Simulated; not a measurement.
# NaH: single points about a listed cell, part 2 of 2

How do energy, forces, pressure and gap of NaH change under moves of single atoms, random distortions, further strains and shifts, swapped elements, distortions that keep the symmetry, other functionals? Each case is one self-consistent run.

DFT PBEsol, scalar-relativistic, plane waves, PAW. Earlier steps stand in the parts before.

### Step 7. A change within the space group

What differs from the listed cell: strain xx, yy, zz, yz, xz, xy = +0.4, +0.4, +0.4, +0.0, +0.0, +0.0 %.

input.yaml

```yaml
crystal:
  lattice:
    - [2.9672104572, 0.0, 0.0]
    - [0.0, 2.9672104572, 0.0]
    - [0.0, 0.0, 2.9672104572]
  atoms:
    - { symbol: Na, position: [0.0, 0.0, 0.0] }
    - { symbol: H, position: [0.5, 0.5, 0.5] }
basis:
  ecutwfc: 420
kpoints:
  mp_grid: { grid: [10, 10, 10] }
hamiltonian:
  xc: pbesol
scf:
  occupations: { method: gaussian, width: 0.02 }
output:
  forces: true
  stress: true
  eigenvalues: true
```

On the command line:

```sh
> dft run input.yaml --threads 1 --pin off --max-ram 1331MiB --backend cpu --events-out ev --progress --plain --runs-dir out
```

Log (excerpt; [...] marks lines left out):

```text
Warning: RAYON_NUM_THREADS=1 ignored (pool sized by the plan → 1); use --threads N
[...]
Pseudopotentials: kind: paw
Pseudopotential: Na, paw, valence charge 9, recommended cutoff 420 eV (normal), Na.paw
Pseudopotential: H, paw, valence charge 1, recommended cutoff 420 eV (normal), H.paw
Functional definition: PBEsol
[...]
Crystal: 2 atoms, lattice volume = 26.124 Å³
Basis set: ecut = 420 eV, 485 PW (Γ), exchange–correlation on 40×40×40 points (8 copies of the dense FFT grid, shifted against one another)
Bands: 9, of which v1, the nominal top of the filled ones, is band 5 counted from 1 (4 counted from 0)
Symmetry: 48 space group operations
Space group: Pm-3m (ITA 221), of the structure as read, at distance tolerance 3.0e-5 Å
k-points: 56 of 1000
[...]
SCF iter   1: F=—  HF=-1491.612830 eV  |F-HF|=—  |Δ(HF+E_count)|=         —  Δρ=3.21e-3  dr2=1.19e-3  ethr=1.77e-3  ⟨swp⟩=5.9  Hψ=3391  notcnv=0
[...]
SCF iter   6: F=-1491.611951 eV  HF=-1491.611951 eV  |F-HF|=3.09e-11  |Δ(HF+E_count)|=  1.16e-10  Δρ=4.95e-7  dr2=6.39e-11  ethr=7.34e-12  ⟨swp⟩=1.1  Hψ=1511  notcnv=0
[...]
SCF converged after 6 iterations
Free energy (F): -1491.611951 eV
[...]
E sigma→0 (E₀):  -1491.611951 eV
Fermi energy:    3.807457 eV
[...]
--- Forces (eV/Å), atoms counted from 1 ---
  atom   1  Na    -0.00000000     0.00000000     0.00000000
  atom   2  H      0.00000000     0.00000000    -0.00000000
[...]
--- Stress (GPa, compression-positive) ---
       -0.689369       0.000000       0.000000
        0.000000      -0.689369       0.000000
        0.000000       0.000000      -0.689369
  P = ⅓ Tr σ = -0.6894 GPa (-6.894 kbar)
--- Band table (eV; the first three rows and the last of 56) ---
  k-point 0: bands = ["-49.0894", "-21.0923", "-21.0923", "-21.0923", "-2.5989", "11.9520", "14.0360", "14.0360", "15.6135"]
[...]
```

Wall time 0.63 s (1 thread of an x86-64 CPU, shared host); peak memory 0.36 GiB.

### Step 8. A single atom displaced

Against the listed cell: atom 2 (H) moved by 0.05 Å.

input.yaml

```yaml
crystal:
  lattice:
    - [2.955124, 0.0, 0.0]
    - [0.0, 2.955124, 0.0]
    - [0.0, 0.0, 2.955124]
  atoms:
    - { symbol: Na, position: [0.0, 0.0, 0.0] }
    - { symbol: H, position: [0.4860614986, 0.5032113712, 0.4947751769] }
basis:
  ecutwfc: 420
kpoints:
  mp_grid: { grid: [10, 10, 10] }
hamiltonian:
  xc: pbesol
scf:
  occupations: { method: gaussian, width: 0.02 }
output:
  forces: true
  stress: true
  eigenvalues: true
```

On the command line:

```sh
> dft run input.yaml --threads 1 --pin off --max-ram 1331MiB --backend cpu --events-out ev --progress --plain --runs-dir out
```

Log (excerpt; [...] marks lines left out):

```text
Warning: RAYON_NUM_THREADS=1 ignored (pool sized by the plan → 1); use --threads N
[...]
Pseudopotentials: kind: paw
Pseudopotential: Na, paw, valence charge 9, recommended cutoff 420 eV (normal), Na.paw
Pseudopotential: H, paw, valence charge 1, recommended cutoff 420 eV (normal), H.paw
Functional definition: PBEsol
[...]
Crystal: 2 atoms, lattice volume = 25.806 Å³
Basis set: ecut = 420 eV, 485 PW (Γ), exchange–correlation on 40×40×40 points (8 copies of the dense FFT grid, shifted against one another)
Bands: 9, of which v1, the nominal top of the filled ones, is band 5 counted from 1 (4 counted from 0)
Symmetry: 1 space group operations
Space group: P1 (ITA 1), of the structure as read, at distance tolerance 3.0e-5 Å
k-points: 504 of 1000 (time reversal used)
[...]
SCF iter   1: F=—  HF=-1491.613499 eV  |F-HF|=—  |Δ(HF+E_count)|=         —  Δρ=3.24e-3  dr2=1.21e-3  ethr=1.77e-3  ⟨swp⟩=6.0  Hψ=30508  notcnv=0
[...]
SCF iter   6: F=-1491.612608 eV  HF=-1491.612608 eV  |F-HF|=2.61e-11  |Δ(HF+E_count)|=  1.35e-10  Δρ=4.82e-7  dr2=5.78e-11  ethr=7.88e-12  ⟨swp⟩=1.3  Hψ=13611  notcnv=0
[...]
SCF converged after 6 iterations
Free energy (F): -1491.612608 eV
[...]
E sigma→0 (E₀):  -1491.612608 eV
Fermi energy:    3.895260 eV
[...]
--- Forces (eV/Å), atoms counted from 1 ---
  atom   1  Na    -0.01778110     0.00414043    -0.00672976
  atom   2  H      0.01778290    -0.00414085     0.00673045
[...]
--- Stress (GPa, compression-positive) ---
       -0.392122      -0.007227       0.011751
       -0.007227      -0.397945      -0.002724
        0.011751      -0.002724      -0.397414
  P = ⅓ Tr σ = -0.3958 GPa (-3.958 kbar)
--- Band table (eV; the first three rows and the last of 504) ---
  k-point 0: bands = ["-49.0055", "-21.0059", "-21.0056", "-21.0056", "-2.5678", "12.1326", "14.1684", "14.1719", "15.7878"]
[...]
```

Wall time 5.7 s (1 thread of an x86-64 CPU, shared host); peak memory 0.54 GiB.

### Step 9. Random moves and strain, cell strained

What differs from the listed cell: strain xx, yy, zz, yz, xz, xy = +6.5, +4.7, +3.6, -3.0, -0.3, -0.6 %; atoms moved by 0.10 Å root mean square, at most 0.10 Å.

input.yaml

```yaml
crystal:
  lattice:
    - [3.14720706, -0.0189127936, -0.009722358]
    - [-0.0189127936, 3.0934829057, -0.08865372]
    - [-0.009722358, -0.08865372, 3.0624541037]
  atoms:
    - { symbol: Na, position: [0.0268719688, 0.0197758199, 0.0056444332] }
    - { symbol: H, position: [0.4731280312, 0.4802241801, 0.4943555668] }
basis:
  ecutwfc: 420
kpoints:
  mp_grid: { grid: [10, 10, 10] }
hamiltonian:
  xc: pbesol
scf:
  occupations: { method: gaussian, width: 0.02 }
output:
  forces: true
  stress: true
  eigenvalues: true
  populations: true
```

On the command line:

```sh
> dft run input.yaml --threads 1 --pin off --max-ram 1331MiB --backend cpu --events-out ev --progress --plain --runs-dir out
```

Log (excerpt; [...] marks lines left out):

```text
Warning: RAYON_NUM_THREADS=1 ignored (pool sized by the plan → 1); use --threads N
[...]
Pseudopotentials: kind: paw
Pseudopotential: Na, paw, valence charge 9, recommended cutoff 420 eV (normal), Na.paw
Pseudopotential: H, paw, valence charge 1, recommended cutoff 420 eV (normal), H.paw
Functional definition: PBEsol
[...]
Crystal: 2 atoms, lattice volume = 29.789 Å³
Basis set: ecut = 420 eV, 589 PW (Γ), exchange–correlation on 48×48×48 points (8 copies of the dense FFT grid, shifted against one another)
Bands: 9, of which v1, the nominal top of the filled ones, is band 5 counted from 1 (4 counted from 0)
Symmetry: 1 space group operations
Space group: P1 (ITA 1), of the structure as read, at distance tolerance 3.1e-5 Å
k-points: 504 of 1000 (time reversal used)
[...]
SCF iter   1: F=—  HF=-1491.564680 eV  |F-HF|=—  |Δ(HF+E_count)|=         —  Δρ=3.15e-3  dr2=1.34e-3  ethr=1.77e-3  ⟨swp⟩=6.0  Hψ=30388  notcnv=0
[...]
SCF iter   6: F=-1491.563832 eV  HF=-1491.563832 eV  |F-HF|=4.55e-11  |Δ(HF+E_count)|=  8.62e-10  Δρ=7.29e-7  dr2=1.42e-10  ethr=4.54e-11  ⟨swp⟩=1.5  Hψ=13608  notcnv=0
[...]
SCF converged after 6 iterations
Free energy (F): -1491.563832 eV
[...]
E sigma→0 (E₀):  -1491.563832 eV
Fermi energy:    2.822563 eV
[...]
--- Forces (eV/Å), atoms counted from 1 ---
  atom   1  Na    -0.01722742    -0.02557459    -0.02545965
  atom   2  H      0.01722779     0.02557484     0.02545984
[...]
--- Stress (GPa, compression-positive) ---
       -3.918904       0.157878       0.097237
        0.157878      -2.410890      -0.342917
        0.097237      -0.342917      -1.567246
  P = ⅓ Tr σ = -2.6323 GPa (-26.323 kbar)
--- Band table (eV; the first three rows and the last of 504) ---
  k-point 0: bands = ["-49.9238", "-21.9552", "-21.9521", "-21.9439", "-2.8868", "9.8992", "12.3841", "12.8465", "13.6596"]
[...]
--- Löwdin populations: 2 sites ---
  site symbol       q [e]
     0     Na      8.4030
     1      H      1.5557
  spilling = 0.004135 (of n_electrons = 10.000000)
```

Wall time 8.2 s (1 thread of an x86-64 CPU, shared host); peak memory 0.56 GiB.

By site:

| atom | Löwdin electrons |
| --- | --- |
| Na1 | 8.40 |
| H2 | 1.56 |

### Step 10. Functional and cell changed: r2SCAN

What differs from the listed cell: strain xx, yy, zz, yz, xz, xy = +3.8, +3.8, +3.8, +0.0, +0.0, +0.0 %.

input.yaml

```yaml
crystal:
  lattice:
    - [3.0671823021, 0.0, 0.0]
    - [0.0, 3.0671823021, 0.0]
    - [0.0, 0.0, 3.0671823021]
  atoms:
    - { symbol: Na, position: [0.0, 0.0, 0.0] }
    - { symbol: H, position: [0.5, 0.5, 0.5] }
basis:
  ecutwfc: 500
kpoints:
  mp_grid: { grid: [10, 10, 10] }
hamiltonian:
  xc: r2scan
scf:
  occupations: { method: gaussian, width: 0.02 }
output:
  forces: true
  stress: true
  eigenvalues: true
```

On the command line:

```sh
> dft run input.yaml --threads 1 --pin off --max-ram 1331MiB --backend cpu --events-out ev --progress --plain --runs-dir out
```

Log (excerpt; [...] marks lines left out):

```text
Warning: RAYON_NUM_THREADS=1 ignored (pool sized by the plan → 1); use --threads N
[...]
Pseudopotentials: kind: paw
Pseudopotential: Na, paw, valence charge 9, recommended cutoff 500 eV (meta_gga), Na.paw
Pseudopotential: H, paw, valence charge 1, recommended cutoff 500 eV (meta_gga), H.paw
Functional definition: r2SCAN
[...]
Crystal: 2 atoms, lattice volume = 28.855 Å³
Basis set: ecut = 500 eV, 739 PW (Γ), exchange–correlation on 96×96×96 points (64 copies of the dense FFT grid, shifted against one another)
Bands: 9, of which v1, the nominal top of the filled ones, is band 5 counted from 1 (4 counted from 0)
Symmetry: 48 space group operations
Space group: Pm-3m (ITA 221), of the structure as read, at distance tolerance 3.1e-5 Å
k-points: 56 of 1000
[...]
SCF iter   1: F=—  HF=-1504.783438 eV  |F-HF|=—  |Δ(HF+E_count)|=         —  Δρ=9.35e-3  dr2=1.91e-2  dr2_τ=6.76e-4  ethr=1.77e-3  ⟨swp⟩=6.0  Hψ=3403  notcnv=0
[...]
SCF iter   6: F=-1504.791364 eV  HF=-1504.791364 eV  |F-HF|=1.73e-9  |Δ(HF+E_count)|=   4.24e-8  Δρ=3.69e-6  dr2=3.80e-9  dr2_τ=4.83e-11  ethr=1.00e-9  ⟨swp⟩=4.6  Hψ=2332  notcnv=0
[...]
SCF converged after 6 iterations
Free energy (F): -1504.791364 eV
[...]
E sigma→0 (E₀):  -1504.791364 eV
Fermi energy:    3.210066 eV
[...]
--- Forces (eV/Å), atoms counted from 1 ---
  atom   1  Na    -0.00000000    -0.00000000     0.00000000
  atom   2  H      0.00000000    -0.00000000     0.00000000
[...]
--- Stress (GPa, compression-positive) ---
       -2.654004       0.000000       0.000000
        0.000000      -2.654004       0.000000
        0.000000       0.000000      -2.654004
  P = ⅓ Tr σ = -2.6540 GPa (-26.540 kbar)
--- Band table (eV; the first three rows and the last of 56) ---
  k-point 0: bands = ["-52.5994", "-22.9547", "-22.9547", "-22.9547", "-3.0312", "11.1678", "13.7991", "13.7991", "14.9228"]
[...]
```

Wall time 1.3 s (1 thread of an x86-64 CPU, shared host); peak memory 0.44 GiB.

### Step 11. Summary of results

What follows sums up all 2 parts.

| step | case | energy (meV/atom) | pressure (GPa) | largest force (eV/Å) | gap on the mesh (eV) |
| --- | --- | --- | --- | --- | --- |
| 3 | one element swapped, cell strained: Na → Cs | n/a | -0.3 | 0.00 | 2.55 |
| 4 | a distortion that keeps the symmetry | +0.0 | -2.5 | 0.00 | 0.83 |
| 5 | a random distortion, cell strained | +23.0 | 2.8 | 0.33 | 0.96 |
| 6 | a change within the space group | -14.3 | 0.3 | 0.00 | 0.80 |
| 7 | a change within the space group | -13.6 | -0.7 | 0.00 | 0.81 |
| 8 | a single atom displaced | -14.0 | -0.4 | 0.02 | 0.81 |
| 9 | random moves and strain, cell strained | +10.4 | -2.6 | 0.04 | 0.75 |
| 10 | functional and cell changed: r2SCAN | n/a | -2.7 | 0.00 | 1.59 |

Energies are counted from step 4, with the smearing taken to zero. Other atoms or functionals have another zero of energy (n/a). 

**Reading.** Among the distorted cells of the listed formula and level the largest force, 0.33 eV/Å, comes in step 5, shared by 2 atoms. Among the distorted cells of the listed formula and level the gap runs from 0.75 eV to 0.96 eV.

The gaps are Kohn-Sham values of a semilocal functional, not quasiparticle or optical gaps. Such gaps usually fall short of the measured ones.
